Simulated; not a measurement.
# GeH₄O (triplet): one geometry, many settings at distance Ge1–H5 along a hydrogen transfer = 2.261 Å

Aim: run GeH₄O (triplet) at one geometry under a spread of methods and options, and see what each costs and gives.

Program: an electronic-structure code, Gaussian basis. Level of theory: the settings change from run to run. These are calculated values, not measurements.

15 further runs of the same task are left out: 13 that didn't finish, 2 set aside as unsound or not needed.

## (1) The system

The geometry derives from fragments relaxed apart (PBE0/def2-TZVP) and kept rigid, so it is no stationary point. A hydrogen atom is moved between rigid fragments. No spin-orbit coupling is included. The filled d shell of Ge may be among the frozen orbitals whatever the setting's name suggests; the logs give the count.

6 atoms, charge 0, spin multiplicity 3.

Atoms are counted from 1 here; the program's logs count them from 0.

Bond lengths: Ge1–H2 1.534 Å, Ge1–H3 1.534 Å, Ge1–H4 1.534 Å, H5–O6 0.990 Å. Angles: H2–Ge1–H3 109.5°, H2–Ge1–H4 109.5°, H3–Ge1–H4 109.5°.

As a file:

```csv
atom,x (Å),y (Å),z (Å)
Ge1,-0.5692,0.0000,0.0000
H2,-1.0806,1.4466,0.0000
H3,-1.0806,-0.7233,1.2528
H4,-1.0806,-0.7233,-1.2528
H5,1.6918,0.0000,0.0000
O6,2.6818,0.0000,0.0000
```

## (2) BCCD on UHF/STO-3G

Input file in.yaml:

```yaml
crystal:
  periodic: [false, false, false]
  atoms:
    - {symbol: Ge, position_ang: [-0.569179, 0.000000, 0.000000]}
    - {symbol: H, position_ang: [-1.080629, 1.446599, 0.000000]}
    - {symbol: H, position_ang: [-1.080629, -0.723300, 1.252792]}
    - {symbol: H, position_ang: [-1.080629, -0.723299, -1.252792]}
    - {symbol: H, position_ang: [1.691821, 0.000000, 0.000000]}
    - {symbol: O, position_ang: [2.681821, 0.000000, 0.000000]}
basis:
  gaussian: {orbitals: STO-3G}
magnetization: {spin_polarized: true, initial_magnetization: 2}
correlation: {method: bccd, electrons: outside_noble_gas}
```

Run with:

```bash
> dft run in.yaml --threads 1 --pin off --events-out ev --progress --plain --max-ram 2393MiB
```

The program printed:

```text
Functional definition: HF
  name "HF"
  cite "Fock, Z. Phys. 61, 126 (1930) doi:10.1007/BF01340294"
  parent pbe
  exchange = exact_x
  correlation = 0
296 factors; integrals over basis functions are off by at most 3.1e-5 eV
mean field evaluation 1: about -57899.6350 eV, gradient 8.8e0 eV
mean field evaluation 2: about -57899.6541 eV, gradient 8.8e0 eV
mean field evaluation 4: about -57900.4927 eV, gradient 7.6e-1 eV
mean field evaluation 8: about -57900.5062 eV, gradient 1.1e-2 eV
mean field evaluation 16: about -57900.4789 eV, gradient 3.5e-1 eV
mean field evaluation 32: about -57900.5062 eV, gradient 2.2e-5 eV
mean field evaluation 64: about -57900.4242 eV, gradient 2.2e0 eV
mean field -57900.50617597 eV, -2127.8043555941 hartree, gradient 2.8e-6 eV, S^2 2.013556; 5 other end points of the search recorded, 0 dependent functions left out
15 core orbitals not correlated, not the lowest: weight in the atoms' cores, before any rotation towards them, 0.773 or more for the frozen orbitals, at most 0.218 for the correlated occupied ones
reference -57900.50617597 eV, -2127.8043555941 hartree; 8, 6 occupied and 4, 6 virtual orbitals, 296 factors
second order -1.30867946 eV of doubles, -0.00000000 eV of singles
cycle   1  -1.75763533 eV  change   -4.5e-1 eV  update   5.6e-2
cycle   2  -2.02389101 eV  change   -2.7e-1 eV  update   2.3e-2
cycle   3  -2.03024876 eV  change   -6.4e-3 eV  update   5.2e-3
cycle   4  -2.03376110 eV  change   -3.5e-3 eV  update   1.6e-3
cycle   5  -2.03384842 eV  change   -8.7e-5 eV  update   5.2e-4
cycle   6  -2.03375576 eV  change    9.3e-5 eV  update   2.0e-4
cycle   7  -2.03385098 eV  change   -9.5e-5 eV  update   7.8e-5
cycle   8  -2.03389282 eV  change   -4.2e-5 eV  update   3.5e-5
cycle   9  -2.03388603 eV  change    6.8e-6 eV  update   1.6e-5
Total energy: -57902.54006200 eV, -2127.8790995273 hartree
```

Wall time 0.84 s (1 thread of Intel Xeon Platinum 8375C at 2.90GHz, shared host).

From the report: ⟨S²⟩ of the determinant 2.014 (pure triplet: 2.00); correlation -2.0339 eV; largest double amplitude 0.08.

## (3) CCSD on UHF/cc-pVDZ

in.yaml: that of step 2 with these lines changed.

```diff
@@ -10,4 +10,6 @@
 basis:
-  gaussian: {orbitals: STO-3G}
+  gaussian: {orbitals: cc-pVDZ}
 magnetization: {spin_polarized: true, initial_magnetization: 2}
-correlation: {method: bccd, electrons: outside_noble_gas}
+hamiltonian: {pseudopotentials: {relativity: none}}
+correlation: {method: ccsd, electrons: outside_noble_gas, diis_vectors: 4}
+accuracy: high
```

The command is unchanged.

The program printed, cut to the lines that bear on the results:

```text
Functional definition: HF
  name "HF"
  cite "Fock, Z. Phys. 61, 126 (1930) doi:10.1007/BF01340294"
  parent pbe
[...]
1271 factors; integrals over basis functions are off by at most 7.9e-9 eV
[...]
mean field -58570.32916037 eV, -2152.4198962487 hartree, gradient 3.1e-8 eV, S^2 2.012074; 5 other end points of the search recorded, 0 dependent functions left out
15 core orbitals not correlated: weight in the atoms' cores, before any rotation towards them, 0.999 or more for the frozen orbitals, at most 0.000 for the correlated occupied ones
reference -58570.32916037 eV, -2152.4198962487 hartree; 8, 6 occupied and 38, 40 virtual orbitals, 1271 factors
second order -6.63971701 eV of doubles, -0.00000000 eV of singles
cycle   1  -7.42459365 eV  change   -7.8e-1 eV  update   6.2e-2
[...]
cycle  24  -7.72883534 eV  change   3.8e-11 eV  update   1.0e-9
Total energy: -58578.05799571 eV, -2152.7039257086 hartree
```

It took 20 s on 1 thread of Intel Xeon Platinum 8375C at 2.90GHz, shared host.

From the report: ⟨S²⟩ of the determinant 2.012 (pure triplet: 2.00); correlation -7.7288 eV; T1 0.010; largest double amplitude 0.05.

## (4) CCSD(T)/def2-SVP

in.yaml: that of step 3 with these lines changed.

```diff
@@ -10,6 +10,7 @@
 basis:
-  gaussian: {orbitals: cc-pVDZ}
-magnetization: {spin_polarized: true, initial_magnetization: 2}
-hamiltonian: {pseudopotentials: {relativity: none}}
-correlation: {method: ccsd, electrons: outside_noble_gas, diis_vectors: 4}
-accuracy: high
+  gaussian: {orbitals: def2-SVP}
+magnetization: {spin_polarized: false, initial_magnetization: 2}
+hamiltonian: {xc: {name: B3LYP}}
+correlation: {method: ccsd_t, electrons: outside_noble_gas}
+scf: {lower_state_search: full}
+output: {forces: true}
```

Launched as before.

The program printed, cut to the lines that bear on the results:

```text
Functional definition: B3LYP
  name "B3LYP"
  cite "Stephens, Devlin, Chabalowski & Frisch, J. Phys. Chem. 98, 11623 (1994) doi:10.1021/j100096a001"
  cite "Becke, Phys. Rev. A 38, 3098 (1988) doi:10.1103/PhysRevA.38.3098"
  cite "Lee, Yang & Parr, Phys. Rev. B 37, 785 (1988) doi:10.1103/PhysRevB.37.785"
  cite "Vosko, Wilk & Nusair, Can. J. Phys. 58, 1200 (1980) doi:10.1139/p80-159"
[...]
650 factors; integrals over basis functions are off by at most 1.4e-3 eV
[...]
mean field -58618.74044187 eV, -2154.1989780293 hartree, gradient 2.1e-10 eV, S^2 2.000000; 8 other end points of the search recorded, 0 dependent functions left out
[...]
15 core orbitals not correlated: weight in the atoms' cores, before any rotation towards them, 0.999 or more for the frozen orbitals, at most 0.000 for the correlated occupied ones
reference -58561.47677575 eV, -2152.0945771141 hartree; 8, 6 occupied and 43, 45 virtual orbitals, 650 factors
second order -6.92157303 eV of doubles, -0.35998099 eV of singles
cycle   1  -7.92959648 eV  change   -6.5e-1 eV  update   5.8e-2
[...]
cycle   5  -8.19474569 eV  change  -3.0e-11 eV  update   1.1e-9
perturbative correction -0.13275221 eV, -0.0048785538 hartree
[...]
WARN: the results are in doubt because the forces break the atoms' symmetry
Total energy: -58569.80427365 eV, -2152.4006070174 hartree
Atom 0 at    -0.569179     0.000000     0.000000 Å, force    -0.716226     0.022414     0.005266 eV/Å
Atom 1 at    -1.080629     1.446599     0.000000 Å, force     0.081575     0.193287    -0.001850 eV/Å
Atom 2 at    -1.080629    -0.723300     1.252792 Å, force     0.082436    -0.106400     0.168797 eV/Å
Atom 3 at    -1.080629    -0.723299    -1.252792 Å, force     0.082706    -0.105754    -0.171379 eV/Å
Atom 4 at     1.691821     0.000000     0.000000 Å, force     0.382480    -0.000446    -0.000106 eV/Å
Atom 5 at     2.681821     0.000000     0.000000 Å, force     0.087029    -0.003101    -0.000727 eV/Å
Dipole moment:    -0.400871    -0.000477    -0.000112 e Å
In doubt: the forces break the atoms' symmetry
```

Wall time 49 s (1 thread of Intel Xeon Platinum 8375C at 2.90GHz, shared host); peak memory 0.33 GiB.

From the report: correlation -8.3275 eV; T1 0.020; largest double amplitude 0.05. The orbitals are Kohn-Sham ones, so correlation energy and T1 don't compare with those on Hartree-Fock orbitals. Mind the lines of doubt at the end of the log.

## (5) All runs side by side

 † marks a result that the program doubts.

```csv
level,correlated,functions,energy (eV),time
BCCD on UHF/STO-3G,outside noble gas,27,-57902.5401,0.84 s
CCSD on UHF/cc-pVDZ,outside noble gas,61,-58578.0580,20 s
CCSD(T)/def2-SVP (on B3LYP orbitals) †,outside noble gas,66,-58569.8043,49 s
```

## (6) Outcome

```
quantity                                         value
    runs                                             3
quickest                    BCCD on UHF/STO-3G, 0.84 s
 slowest  CCSD(T)/def2-SVP (on B3LYP orbitals) †, 49 s
```

What this shows: Total energies in different bases, with other cores or another treatment of relativity can't be set against each other. CCSD(T)/def2-SVP (on B3LYP orbitals) † took 58 times as long as BCCD on UHF/STO-3G; the jobs differ in more than the method.
